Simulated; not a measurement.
# Al2O3: biaxial against axial strain, part 2 of 2

The task, for Al2O3: strain the cell in the xy plane and along z independently.

DFT r2SCAN, scalar-relativistic, plane waves, PAW. Earlier steps stand in the parts before.

## 12. Point p = -0.080, q = -0.040

The input, input.yaml:

```yaml
crystal:
  lattice:
    - [1.3807757882, 0.797191273, 5.5360452288]
    - [-1.3807757882, 0.797191273, 5.5360452288]
    - [0.0, -1.594382546, 5.5360452288]
  atoms:
    - { symbol: Al, position: [0.80706128, 0.80706128, 0.80706128] }
    - { symbol: Al, position: [0.30673961, 0.30673961, 0.30673961] }
    - { symbol: O, position: [0.97182741, 0.97182741, 0.97182741] }
    - { symbol: O, position: [0.41787587, 0.41787587, 0.41787587] }
    - { symbol: O, position: [0.19349481, 0.19349481, 0.19349481] }
basis:
  ecutwfc: 500
kpoints:
  mp_grid: { grid: [12, 12, 12] }
hamiltonian:
  xc: r2scan
scf:
  occupations: { method: gaussian, width: 0.05 }
output:
  forces: true
  stress: true
  eigenvalues: true
```

The run is started by

```bash
$ dft run input.yaml --threads 1 --pin off --max-ram 2560MiB --backend cpu --events-out ev --progress --plain --runs-dir out
```

The log of the run (excerpt; [...] marks lines left out):

```text
[...]
SCF converged after 7 iterations
Free energy (F): -2792.918241 eV
[...]
E sigma→0 (E₀):  -2792.918241 eV
Fermi energy:    13.977601 eV
[...]
--- Forces (eV/Å), atoms counted from 1 ---
  atom   1  Al     0.00000000    -0.00000000    -0.28378058
  atom   2  Al     0.00000000    -0.00000000     0.09152091
  atom   3  O      0.00000000    -0.00000000    -0.06417659
[...]
--- Stress (GPa, compression-positive) ---
       91.319141       0.000000       0.000000
        0.000000      91.319141       0.000000
        0.000000       0.000000      51.080372
  P = ⅓ Tr σ = 77.9062 GPa (779.062 kbar)
--- Band table (eV; the first three rows and the last of 189) ---
  k-point 0: bands = ["-12.2826", "-10.0962", "-8.5312", "4.3888", "4.6443", "5.4749", "5.4749", "8.0506", "8.0506", "9.2781", "9.2781", "10.3252", "17.6300", "20.5538", "21.2516", "26.1282"]
[...]
```

Run time: 12 s. Hardware: 1 thread of Intel Xeon 6975P-C (Granite Rapids), shared host; peak memory 0.58 GiB.

## 13. p = -0.080, q = 0.040

input.yaml, as its differences from that of step 12:

```diff
@@ -2,5 +2,5 @@
   lattice:
-    - [1.3807757882, 0.797191273, 5.5360452288]
-    - [-1.3807757882, 0.797191273, 5.5360452288]
-    - [0.0, -1.594382546, 5.5360452288]
+    - [1.3807757882, 0.797191273, 5.9973823312]
+    - [-1.3807757882, 0.797191273, 5.9973823312]
+    - [0.0, -1.594382546, 5.9973823312]
   atoms:
```

The run is started by

```bash
$ dft run input.yaml --threads 1 --pin off --max-ram 2560MiB --backend cpu --events-out ev --progress --plain --runs-dir out
```

The log of the run (excerpt; [...] marks lines left out):

```text
[...]
SCF converged after 7 iterations
Free energy (F): -2793.355162 eV
[...]
E sigma→0 (E₀):  -2793.355162 eV
Fermi energy:    12.219365 eV
[...]
--- Forces (eV/Å), atoms counted from 1 ---
  atom   1  Al     0.00000000     0.00000000    -0.46357052
  atom   2  Al     0.00000000     0.00000000     0.37332615
  atom   3  O      0.00000000     0.00000000    -0.11039356
[...]
--- Stress (GPa, compression-positive) ---
       74.211616       0.000000       0.000000
        0.000000      74.211616       0.000000
        0.000000       0.000000      -1.252400
  P = ⅓ Tr σ = 49.0569 GPa (490.569 kbar)
--- Band table (eV; the first three rows and the last of 189) ---
  k-point 0: bands = ["-13.5725", "-10.9467", "-9.2429", "3.0634", "3.5445", "3.7003", "3.7003", "7.6936", "7.6936", "8.6596", "8.6596", "8.8728", "15.5659", "19.3835", "19.5225", "23.8514"]
[...]
```

Wall time 12 s (1 thread of Intel Xeon 6975P-C (Granite Rapids), shared host); peak memory 0.58 GiB.

## 14. p = -0.040, q = -0.080

input.yaml, as its differences from that of step 13:

```diff
@@ -2,5 +2,5 @@
   lattice:
-    - [1.3807757882, 0.797191273, 5.9973823312]
-    - [-1.3807757882, 0.797191273, 5.9973823312]
-    - [0.0, -1.594382546, 5.9973823312]
+    - [1.4408095181, 0.8318517631, 5.3053766776]
+    - [-1.4408095181, 0.8318517631, 5.3053766776]
+    - [0.0, -1.6637035262, 5.3053766776]
   atoms:
```

The run is started by

```bash
$ dft run input.yaml --threads 1 --pin off --max-ram 2560MiB --backend cpu --events-out ev --progress --plain --runs-dir out
```

The log of the run (excerpt; [...] marks lines left out):

```text
[...]
SCF converged after 7 iterations
Free energy (F): -2793.707759 eV
[...]
E sigma→0 (E₀):  -2793.707759 eV
Fermi energy:    13.055095 eV
[...]
--- Forces (eV/Å), atoms counted from 1 ---
  atom   1  Al     0.00000000    -0.00000000     0.12492176
  atom   2  Al     0.00000000     0.00000000    -0.27153695
  atom   3  O     -0.00000000     0.00000000    -0.03068904
[...]
--- Stress (GPa, compression-positive) ---
       48.890771       0.000000       0.000000
        0.000000      48.890771      -0.000000
        0.000000      -0.000000      64.483343
  P = ⅓ Tr σ = 54.0883 GPa (540.883 kbar)
--- Band table (eV; the first three rows and the last of 189) ---
  k-point 0: bands = ["-12.2547", "-9.9503", "-8.9361", "3.9952", "4.8113", "5.5717", "5.5717", "7.0284", "7.0284", "8.3355", "8.3355", "9.8457", "16.2645", "19.2206", "20.0631", "24.4201"]
[...]
```

Run time: 12 s. Hardware: 1 thread of Intel Xeon 6975P-C (Granite Rapids), shared host; peak memory 0.58 GiB.

## 15. Point p = -0.040, q = 0.000

input.yaml, as its differences from that of step 14:

```diff
@@ -2,5 +2,5 @@
   lattice:
-    - [1.4408095181, 0.8318517631, 5.3053766776]
-    - [-1.4408095181, 0.8318517631, 5.3053766776]
-    - [0.0, -1.6637035262, 5.3053766776]
+    - [1.4408095181, 0.8318517631, 5.76671378]
+    - [-1.4408095181, 0.8318517631, 5.76671378]
+    - [0.0, -1.6637035262, 5.76671378]
   atoms:
```

The run is started by

```bash
$ dft run input.yaml --threads 1 --pin off --max-ram 2560MiB --backend cpu --events-out ev --progress --plain --runs-dir out
```

The log of the run (excerpt; [...] marks lines left out):

```text
[...]
SCF converged after 7 iterations
Free energy (F): -2794.436654 eV
[...]
E sigma→0 (E₀):  -2794.436654 eV
Fermi energy:    11.474044 eV
[...]
--- Forces (eV/Å), atoms counted from 1 ---
  atom   1  Al    -0.00000000    -0.00000000    -0.20006371
  atom   2  Al    -0.00000000     0.00000000     0.10576164
  atom   3  O      0.00000000     0.00000000    -0.01268567
[...]
--- Stress (GPa, compression-positive) ---
       33.143277       0.000000       0.000000
        0.000000      33.143277       0.000000
        0.000000       0.000000      10.276131
  P = ⅓ Tr σ = 25.5209 GPa (255.209 kbar)
--- Band table (eV; the first three rows and the last of 189) ---
  k-point 0: bands = ["-13.1299", "-11.1351", "-9.7127", "3.1339", "3.3774", "3.9928", "3.9928", "6.5937", "6.5937", "7.5939", "7.5939", "8.4665", "14.4816", "17.8704", "18.1201", "23.0896"]
[...]
```

Wall time 13 s (1 thread of Intel Xeon 6975P-C (Granite Rapids), shared host); peak memory 0.59 GiB.

## 16. p = -0.040, q = 0.080

input.yaml, as its differences from that of step 15:

```diff
@@ -2,5 +2,5 @@
   lattice:
-    - [1.4408095181, 0.8318517631, 5.76671378]
-    - [-1.4408095181, 0.8318517631, 5.76671378]
-    - [0.0, -1.6637035262, 5.76671378]
+    - [1.4408095181, 0.8318517631, 6.2280508824]
+    - [-1.4408095181, 0.8318517631, 6.2280508824]
+    - [0.0, -1.6637035262, 6.2280508824]
   atoms:
```

The run is started by

```bash
$ dft run input.yaml --threads 1 --pin off --max-ram 2560MiB --backend cpu --events-out ev --progress --plain --runs-dir out
```

The log of the run (excerpt; [...] marks lines left out):

```text
[...]
SCF converged after 7 iterations
Free energy (F): -2794.270680 eV
[...]
E sigma→0 (E₀):  -2794.270680 eV
Fermi energy:    9.947305 eV
[...]
--- Forces (eV/Å), atoms counted from 1 ---
  atom   1  Al    -0.00000000    -0.00000000    -0.34754932
  atom   2  Al     0.00000000     0.00000000     0.31055972
  atom   3  O     -0.00000000     0.00000000    -0.03252969
[...]
--- Stress (GPa, compression-positive) ---
       24.270207       0.000000       0.000000
        0.000000      24.270207       0.000000
        0.000000       0.000000     -23.783255
  P = ⅓ Tr σ = 8.2524 GPa (82.524 kbar)
--- Band table (eV; the first three rows and the last of 189) ---
  k-point 0: bands = ["-14.4125", "-11.7504", "-10.2903", "2.0156", "2.3817", "2.3817", "2.4503", "6.3008", "6.3008", "7.0980", "7.0980", "7.2462", "12.6484", "16.4285", "16.9089", "20.9988"]
[...]
```

Wall time 13 s (1 thread of Intel Xeon 6975P-C (Granite Rapids), shared host); peak memory 0.6 GiB.

## 17. Point p = 0.000, q = -0.040

input.yaml, as its differences from that of step 16:

```diff
@@ -2,5 +2,5 @@
   lattice:
-    - [1.4408095181, 0.8318517631, 6.2280508824]
-    - [-1.4408095181, 0.8318517631, 6.2280508824]
-    - [0.0, -1.6637035262, 6.2280508824]
+    - [1.500843248, 0.8665122532, 5.5360452288]
+    - [-1.500843248, 0.8665122532, 5.5360452288]
+    - [0.0, -1.7330245065, 5.5360452288]
   atoms:
@@ -23 +23,5 @@
   eigenvalues: true
+  write_density: true
+  write_potential: true
+  elf: true
+  volumetric_format: npy
```

The run is started by

```bash
$ dft run input.yaml --threads 1 --pin off --max-ram 2560MiB --backend cpu --events-out ev --progress --plain --runs-dir out
```

The log of the run:

```text
Warning: RAYON_NUM_THREADS=1 ignored (pool sized by the plan → 1); use --threads N
basis.fft_grid_basis auto: the FFT boxes are laid along the combinations [[1, -1, 0], [0, 1, 0], [0, -1, 1]] of the cell's own vectors, 3.002, 5.801 and 3.002 Å long. The dense box has 24×45×24 points. Along the cell's own vectors, as sized, it would have 45×45×45, 3.52 times as many. Of the 6 symmetry operations that the crystal satisfies within crystal.symmetry.tolerance (time reversal apart; of a slab, those that keep its plane) the dense box along the cell's own vectors carries 6, and the one as laid loses 4 of those. basis.fft_grid_basis: typed keeps the cell's own vectors: state it where this run's energies or levels are differenced outside the engine with another run's, or held beside a run that keeps those vectors. Those combinations have planes normal to reciprocal vector 3, as the cell's own vectors have. Each planar average written beside output.write_density, output.write_potential has a row for each plane of the box: 24. The volumetric files lie along those combinations, not along the cell's own vectors: a cube or XSF file states them, and fields.json those of NumPy files.
[... 10 set-up lines as earlier in the session ...]
Crystal: 5 atoms, lattice volume = 43.198 Å³
Basis set: ecut = 500 eV, 1113 PW (Γ), FFT grids on a1−a2, a2, −a2+a3, exchange–correlation on 96×180×96 points (64 copies of the dense FFT grid, shifted against one another)
Bands: 17, of which v1, the nominal top of the filled ones, is band 12 counted from 1 (11 counted from 0)
[... 1 set-up line as earlier in the session ...]
Space group: R3m (ITA 160), of the structure as read, at distance tolerance 3.5e-5 Å
k-points: 189 of 1728 (time reversal used)
[... 10 set-up lines as earlier in the session ...]
SCF iter   1: F=—  HF=-2794.417736 eV  |F-HF|=—  |Δ(HF+E_count)|=         —  Δρ=9.41e-3  dr2=3.83e-2  dr2_τ=3.53e-1  ethr=1.77e-3  ⟨swp⟩=6.0  Hψ=18901  notcnv=0
preconditioner: auto → none  [insulator: Δε(μ)=5.294 eV  Ē_g=18.514 eV  σ=0.050 eV  W_gap=1.00  n_scr=10 (ndim 8)  ℏωp=27.7 eV  f_vac=0.000  D(μ)=0.00/eV (n_scr^D=0)  ε∞_Penn≈3.2]
SCF iter   2: F=—  HF=-2794.663794 eV  |F-HF|=—  |Δ(HF+E_count)|=   2.46e-1  Δρ=5.55e-3  dr2=5.15e-3  dr2_τ=1.17e-3  ethr=1.60e-4  ⟨swp⟩=3.0  Hψ=8400  notcnv=0  defer=189
SCF iter   3: F=—  HF=-2794.663682 eV  |F-HF|=—  |Δ(HF+E_count)|=   1.12e-4  Δρ=2.17e-3  dr2=1.03e-3  dr2_τ=1.62e-4  ethr=2.15e-5  ⟨swp⟩=2.9  Hψ=5474  notcnv=0  defer=189
SCF iter   4: F=—  HF=-2794.663623 eV  |F-HF|=—  |Δ(HF+E_count)|=   5.95e-5  Δρ=1.09e-3  dr2=4.16e-4  dr2_τ=6.64e-5  ethr=4.29e-6  ⟨swp⟩=2.0  Hψ=4903  notcnv=0  defer=189
SCF iter   5: F=—  HF=-2794.663511 eV  |F-HF|=—  |Δ(HF+E_count)|=   1.12e-4  Δρ=1.07e-4  dr2=2.71e-6  dr2_τ=3.54e-7  ethr=1.73e-6  ⟨swp⟩=2.5  Hψ=4681  notcnv=0  defer=189
SCF iter   6: F=—  HF=-2794.663511 eV  |F-HF|=—  |Δ(HF+E_count)|=   1.15e-7  Δρ=5.85e-5  dr2=1.29e-6  dr2_τ=7.96e-8  ethr=1.13e-8  ⟨swp⟩=2.0  Hψ=5307  notcnv=0  defer=189
SCF iter   7: F=—  HF=-2794.663511 eV  |F-HF|=—  |Δ(HF+E_count)|=   1.25e-7  Δρ=2.03e-5  dr2=1.46e-7  dr2_τ=4.91e-9  ethr=5.37e-9  ⟨swp⟩=2.5  Hψ=5254  notcnv=0  defer=189
SCF iter   8: F=-2794.663511 eV  HF=-2794.663511 eV  |F-HF|=2.07e-9  |Δ(HF+E_count)|=   1.05e-8  Δρ=4.10e-6  dr2=4.83e-9  dr2_τ=3.72e-10  ethr=4.17e-10  ⟨swp⟩=11.7  Hψ=22949  notcnv=0
SCF 1 converged in 8 iterations: F = -2794.663511 eV  dr2 = 4.83e-9
SCF converged after 8 iterations
Free energy (F): -2794.663511 eV
Harris-Foulkes:  -2794.663511 eV  (|F-HF|=2.07e-9)
Internal energy: -2794.663511 eV  (E = F + TS)
E sigma→0 (E₀):  -2794.663511 eV
Fermi energy:    10.699814 eV
--- Per-component energies (eV) ---
  E_band       = 14.678047
  E_kinetic    = 598.944775
  E_local      = -1020.316687  (includes V_loc(G=0)·N_el)
  E_nonlocal   = 160.426123
  E_hartree    = 381.606062
  E_xc         = -301.028413
  E_vxc        = -389.910204  (∫ρ·V_xc dr)
  E_paw        = -1429.128183  (= ΣΔE_a)
  E_vpaw       = -121.305999  (= ΣTr[D̂ρ^β])
  E_aug_tail   = 0.003246  (compensation charges beyond the density's cutoff)
  E_vtau       = 23.626525  (kinetic-family band-sum trace: ∫τ·v_τ [+ j·A + Jᵃ·Aᵃ] dr)
  E_ewald      = -1184.954395
  E_core_change = -0.216039  (= ΣΔE_core)
  E_smearing   = -0.000000  (= −TS)
  E_closure    = -0.000000  (closes the sum)
  Σ components = -2794.663511   (vs F -2794.663511, Δ=0.00e0)
--- Forces (eV/Å), atoms counted from 1 ---
  atom   1  Al    -0.00000000    -0.00000000     0.13793067
  atom   2  Al     0.00000000     0.00000000    -0.16345378
  atom   3  O      0.00000000     0.00000000    -0.01526732
  atom   4  O      0.00000000    -0.00000000     0.19505535
  atom   5  O      0.00000000     0.00000000    -0.15458902
  max |Σ_I F_I| component: 3.24e-4 eV/Å
--- Stress (GPa, compression-positive) ---
        5.348483       0.000000       0.000000
        0.000000       5.348483      -0.000000
        0.000000      -0.000000      20.581769
  P = ⅓ Tr σ = 10.4262 GPa (104.262 kbar)
--- Band table (eV; the first three rows and the last of 189) ---
  k-point 0: bands = ["-12.9771", "-11.0676", "-10.1162", "2.7495", "3.5465", "4.1874", "4.1874", "5.7012", "5.7012", "6.7627", "6.7627", "8.0581", "13.3416", "16.7220", "17.1251", "21.6662", "21.6662"]
  k-point 1: bands = ["-12.9000", "-11.0385", "-10.0879", "2.5704", "3.4379", "4.1372", "4.1847", "5.6147", "5.6587", "6.5013", "6.7798", "7.9517", "13.7411", "16.9601", "17.2535", "21.4961", "21.8957"]
  k-point 2: bands = ["-12.6781", "-10.9559", "-10.0192", "2.1343", "3.1031", "4.0054", "4.1072", "5.3807", "5.4001", "6.1668", "6.8056", "7.6893", "14.6356", "17.3150", "17.7297", "21.0849", "21.5731"]
  k-point 188: bands = ["-12.5498", "-12.0214", "-9.5189", "1.7699", "4.1496", "4.1496", "5.7601", "5.8369", "5.8369", "6.3292", "6.6630", "6.6630", "14.7490", "15.6667", "16.7429", "21.5643", "21.5643"]
```

It took 20 s on 1 thread of Intel Xeon 6975P-C (Granite Rapids), shared host; peak memory 0.59 GiB.

The maps below are laid out on this run's own conventional cell (a, b, c = 3.002, 3.002, 16.608 Å).

Density in a lattice plane of the grid's cell (edges 3.00 and 16.61 Å, at 0.000 of the third edge), which holds Al and O.

Ten even steps from '0' (0.04 e/Å³) to '9' (7.26 e/Å³):
```
720002
000000
000000
000000
000000
000000
000000
000000
000000
000000
310001
830003
000000
000000
000000
940004
100000
000000
000000
510001
```
Columns run along the first of these edges and rows up along the second, over one cell in 6 and 20 even steps from the bottom left corner. Atoms in the plane (fractional): Al at (0.00, 0.81), Al at (0.00, 0.31), O at (0.00, 0.97), O at (0.00, 0.42), O at (1.00, 0.19).

ELF in the same plane.

Ten even steps from '0' (0.02) to '9' (0.84):
```
896069
201410
027772
001110
037773
000100
017971
002320
004640
005950
994049
795059
621312
007880
950105
396069
972127
006960
002620
995059
```
Columns run along the first of these edges and rows up along the second, over one cell in 6 and 20 even steps from the bottom left corner. Atoms in the plane (fractional): Al at (0.00, 0.81), Al at (0.00, 0.31), O at (0.00, 0.97), O at (0.00, 0.42), O at (1.00, 0.19).

Both are smooth fields of the valence electrons: close to the nuclei they are not physical.

Outside the cores ELF peaks at 0.87 on the O–Al line, 0.7 Å from O; 0.87 in the shell around O, 0.6 Å from O.

## 18. Point p = 0.000, q = 0.040

input.yaml, as its differences from that of step 17:

```diff
@@ -2,5 +2,5 @@
   lattice:
-    - [1.500843248, 0.8665122532, 5.5360452288]
-    - [-1.500843248, 0.8665122532, 5.5360452288]
-    - [0.0, -1.7330245065, 5.5360452288]
+    - [1.500843248, 0.8665122532, 5.9973823312]
+    - [-1.500843248, 0.8665122532, 5.9973823312]
+    - [0.0, -1.7330245065, 5.9973823312]
   atoms:
@@ -23,5 +23 @@
   eigenvalues: true
-  write_density: true
-  write_potential: true
-  elf: true
-  volumetric_format: npy
```

The run is started by

```bash
$ dft run input.yaml --threads 1 --pin off --max-ram 2560MiB --backend cpu --events-out ev --progress --plain --runs-dir out
```

The log of the run (excerpt; [...] marks lines left out):

```text
[...]
SCF converged after 8 iterations
Free energy (F): -2794.702378 eV
[...]
E sigma→0 (E₀):  -2794.702378 eV
Fermi energy:    9.309785 eV
[...]
--- Forces (eV/Å), atoms counted from 1 ---
  atom   1  Al    -0.00000000     0.00000000    -0.13605155
  atom   2  Al     0.00000000    -0.00000000     0.11690320
  atom   3  O      0.00000000    -0.00000000     0.02073676
[...]
--- Stress (GPa, compression-positive) ---
       -2.926607       0.000000      -0.000000
        0.000000      -2.926607       0.000000
       -0.000000       0.000000     -14.315016
  P = ⅓ Tr σ = -6.7227 GPa (-67.227 kbar)
--- Band table (eV; the first three rows and the last of 189) ---
  k-point 0: bands = ["-13.8717", "-11.9975", "-10.7462", "2.0623", "2.3299", "2.7449", "2.7449", "5.3428", "5.3428", "6.1611", "6.1611", "6.8836", "11.7360", "15.3123", "15.5770", "20.4237"]
[...]
```

It took 15 s on 1 thread of Intel Xeon 6975P-C (Granite Rapids), shared host; peak memory 0.62 GiB.

## 19. Point p = 0.040, q = -0.080

input.yaml, as its differences from that of step 18:

```diff
@@ -2,5 +2,5 @@
   lattice:
-    - [1.500843248, 0.8665122532, 5.9973823312]
-    - [-1.500843248, 0.8665122532, 5.9973823312]
-    - [0.0, -1.7330245065, 5.9973823312]
+    - [1.5608769779, 0.9011727434, 5.3053766776]
+    - [-1.5608769779, 0.9011727434, 5.3053766776]
+    - [0.0, -1.8023454868, 5.3053766776]
   atoms:
```

The run is started by

```bash
$ dft run input.yaml --threads 1 --pin off --max-ram 2560MiB --backend cpu --events-out ev --progress --plain --runs-dir out
```

The log of the run (excerpt; [...] marks lines left out):

```text
Warning: RAYON_NUM_THREADS=1 ignored (pool sized by the plan → 1); use --threads N
[...]
[... 4 set-up lines as earlier in the session ...]
[...]
Crystal: 5 atoms, lattice volume = 44.776 Å³
[...]
  atom   5  O      0.00000000     0.00000000    -1.10283873
[...]
--- Stress (GPa, compression-positive) ---
      -12.621162       0.000000       0.000000
        0.000000     -12.621162       0.000000
        0.000000       0.000000      30.791840
  P = ⅓ Tr σ = 1.8498 GPa (18.498 kbar)
--- Band table (eV; the first three rows and the last of 189) ---
  k-point 0: bands = ["-13.0409", "-10.8569", "-10.4597", "2.3809", "3.5911", "4.2422", "4.2422", "4.9754", "4.9754", "6.1588", "6.1588", "7.6241", "12.2241", "15.9581", "16.4007", "20.3184"]
[...]
```

Run time: 13 s. Hardware: 1 thread of Intel Xeon 6975P-C (Granite Rapids), shared host; peak memory 0.6 GiB.

## 20. The scan collected

Energy above the undisturbed cell in meV/atom; points alike by symmetry are filled in, and a dash was not computed:

```
 p \ q  -0.080  -0.040  0.000  0.040  0.080
-0.080   503.1   372.4  304.0  285.0  305.9
-0.040   214.5       –   68.7      –  101.9
 0.000    96.7    23.4    0.0   15.6   61.9
 0.040   102.1       –      –      –      –
 0.080   195.0       –  185.7      –  299.6
```

Pressure in GPa:

| p \ q | -0.080 | -0.040 | 0.000 | 0.040 | 0.080 |
| --- | --- | --- | --- | --- | --- |
| -0.080 | 98.2 | 77.9 | 61.8 | 49.1 | 38.9 |
| -0.040 | 54.1 | – | 25.5 | – | 8.3 |
| 0.000 | 23.2 | 10.4 | 0.7 | -6.7 | -12.3 |
| 0.040 | 1.8 | – | – | – | – |
| 0.080 | -12.8 | – | -27.1 | – | -34.4 |

Gap on the mesh in eV:

```csv
p \ q,-0.080,-0.040,0.000,0.040,0.080
-0.080,7.50,7.30,7.03,6.69,6.08
-0.040,6.42,–,6.02,–,5.40
0.000,5.46,5.28,5.09,4.85,4.58
0.040,4.60,–,–,–,–
0.080,3.84,–,3.48,–,3.11
```

## 21. What came out

The summary covers parts 1 to 2.

| quantity | value |
| --- | --- |
| highest point | 503.1 meV/atom at (p, q) = (-0.080, -0.080) |
| lowest point away from the origin | 15.6 meV/atom at (0.000, 0.040) |

What this shows: The undisturbed cell is the lowest computed point. At |p| = |q| = 0.080, points where p and q have the same sign cost 401.3 meV/atom on average, those of opposite sign 250.5: stretching in the plane is cheaper with a contraction along z. The gap on the mesh runs from 3.11 to 7.50 eV over the map.
